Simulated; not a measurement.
**LuAu2 (I4/mmm): equation of state with a fit from a Python script**

Where is the equilibrium volume of LuAu2 (I4/mmm), and how stiff is it? The task is an equation of state with a fit, for LuAu2 (I4/mmm).

Program: the Python package of the program. Level of theory: DFT PBEsol, plane waves, PAW. These are calculated values, not measurements.

### 1 The system

It takes space group I4/mmm (No. 139, tetragonal). Conventional cell: a = 3.645 Å, b = 3.645 Å, c = 8.897 Å, α = 90.00°, β = 90.00°, γ = 90.00°. Lu (site symmetry 4/mmm) has 10 Au at 2.96 to 2.99 Å in its first shell of neighbours. Around Au (site symmetry 4mm) lie 5 Au at 2.92 to 3.00 Å and 5 Lu at 2.96 to 2.99 Å.

No structure file is read: the coordinates are typed or built in the script.

### 2 The script

The input, eos_luau2.py:

```python
import warnings

import dft as az
from ase.eos import EquationOfState
from ase.units import GPa
import numpy as np

VECTORS = np.array([
    [-1.8224689, 1.8224689, 4.44870618],
    [1.8224689, -1.8224689, 4.44870618],
    [1.8224689, 1.8224689, -4.44870618],
])
SITES = [
    ("Lu", [0.0, 0.0, 0.0]),
    ("Au", [0.66394201, 0.66394201, 0.0]),
    ("Au", [0.33605799, 0.33605799, 0.0]),
]


def crystal_on(cell):
    crystal = az.Crystal(lattice=az.Lattice.of(cell))
    for symbol, position in SITES:
        crystal = crystal.atom(symbol, position)
    return crystal

warnings.simplefilter("ignore", az.DeckWarning)

volumes, energies = [], []
for scale in np.linspace(0.95, 1.07, 5):
    cell = VECTORS * scale ** (1 / 3)
    calculation = (
        crystal_on(cell).calculation()
        .functional(az.Functional.PBESOL)
        .occupations(az.OccupationsMethod.COLD, width=0.1)
        .basis(500)
        .kpoints(11, 11, 11)
    )
    summary = calculation.run(threads=1).report
    volumes.append(abs(np.linalg.det(cell)) / len(SITES))
    energies.append(summary["free_energy_ev"] / len(SITES))
    print(f"V = {volumes[-1]:8.4f} A^3/atom  F = {energies[-1]:.5f} eV/atom")

eos = EquationOfState(volumes, energies, eos="sj")
v0, e0, bulk = eos.fit()
print(f"V0 = {v0:.4f} A^3/atom, E0 = {e0:.5f} eV/atom, B = {bulk / GPa:.1f} GPa")
eos.plot("eos.png")
```

### 3 The calls as engine input

The package turns the script's settings into the engine's input (first run):

```yaml
crystal:
  lattice:
    - [-1.791573628086361, 1.791573628086361, 4.3732898109771945]
    - [1.791573628086361, -1.791573628086361, 4.3732898109771945]
    - [1.791573628086361, 1.791573628086361, -4.3732898109771945]
  atoms:
    - { symbol: Lu, position: [0.0, 0.0, 0.0] }
    - { symbol: Au, position: [0.66394201, 0.66394201, 0.0] }
    - { symbol: Au, position: [0.33605799, 0.33605799, 0.0] }
basis:
  ecutwfc: 500.0
kpoints:
  mp_grid:
    grid: [11, 11, 11]
hamiltonian:
  xc: pbesol
scf:
  occupations:
    method: cold
    width: 0.1
```

### 4 The run

Started as:

```
> python eos_luau2.py
```

Output:

```text
V =  18.7161 A^3/atom  F = -13542.75621 eV/atom
V =  19.3072 A^3/atom  F = -13542.76349 eV/atom
V =  19.8982 A^3/atom  F = -13542.75638 eV/atom
V =  20.4892 A^3/atom  F = -13542.73729 eV/atom
V =  21.0803 A^3/atom  F = -13542.70827 eV/atom
V0 = 19.2926 A^3/atom, E0 = -13542.76350 eV/atom, B = 127.6 GPa
```

Wall time 88 s (1 thread of Arm Neoverse V2, shared host); peak memory 0.61 GiB.

### 5 What changed from run to run

The engine's inputs for some of the other runs:

Run 2, against run 1:

```diff
@@ -3,3 +3,3 @@
-    - [-1.791573628086361, 1.791573628086361, 4.3732898109771945]
-    - [1.791573628086361, -1.791573628086361, 4.3732898109771945]
-    - [1.791573628086361, 1.791573628086361, -4.3732898109771945]
+    - [-1.8102371965523387, 1.8102371965523387, 4.418848191905093]
+    - [1.8102371965523387, -1.8102371965523387, 4.418848191905093]
+    - [1.8102371965523387, 1.8102371965523387, -4.418848191905093]
```

Run 3, against run 1:

```diff
@@ -3,3 +3,3 @@
-    - [-1.791573628086361, 1.791573628086361, 4.3732898109771945]
-    - [1.791573628086361, -1.791573628086361, 4.3732898109771945]
-    - [1.791573628086361, 1.791573628086361, -4.3732898109771945]
+    - [-1.8285236584324394, 1.8285236584324394, 4.463486043325405]
+    - [1.8285236584324394, -1.8285236584324394, 4.463486043325405]
+    - [1.8285236584324394, 1.8285236584324394, -4.463486043325405]
```

Run 5, against run 1:

```diff
@@ -3,3 +3,3 @@
-    - [-1.791573628086361, 1.791573628086361, 4.3732898109771945]
-    - [1.791573628086361, -1.791573628086361, 4.3732898109771945]
-    - [1.791573628086361, 1.791573628086361, -4.3732898109771945]
+    - [-1.8640378150615393, 1.8640378150615393, 4.550177260977111]
+    - [1.8640378150615393, -1.8640378150615393, 4.550177260977111]
+    - [1.8640378150615393, 1.8640378150615393, -4.550177260977111]
```

### 6 The engine's runs

From the records of these 5 runs:

```csv
run,volume (Å³/atom),energy from run 2 (meV/atom),SCF cycles,CPU time (s)
1,18.716,7.28,7,17
2,19.307,0.00,7,17
3,19.898,7.12,7,17
4,20.489,26.21,7,17
5,21.080,55.23,7,18
```

Energies are free energies F = E - TS of the smeared occupations. 

### 7 What came out

| quantity | value |
| --- | --- |
| runs compared | 5 |
| range of energy | 55.23 meV/atom |
| lowest point, volume (Å³/atom) | 19.307 |
| equilibrium volume (fit) | 19.29 Å³/atom |
| bulk modulus (fit) | 128 GPa |

What this shows: A third-order Birch-Murnaghan fit through the 5 points (the script's own form differs a little) has its minimum at 19.29 Å³ an atom, 2.1 % below the typed cell, with a bulk modulus of 128 GPa and dB/dP = 5.0. From that minimum the energy rises by 7.3 meV an atom on the compressed side and 55.2 meV on the expanded side. The window is off centre, so dB/dP is rough. Notes:
- Shape and fractional positions are held along the curve, so the bulk modulus is an upper value where they are free to relax, by a factor of two or more in layered or hydrogen-bonded cells.
- Spin-orbit coupling, which matters for elements this heavy, is left out.
- This cell is a computed structure, which may not be the phase found in nature.
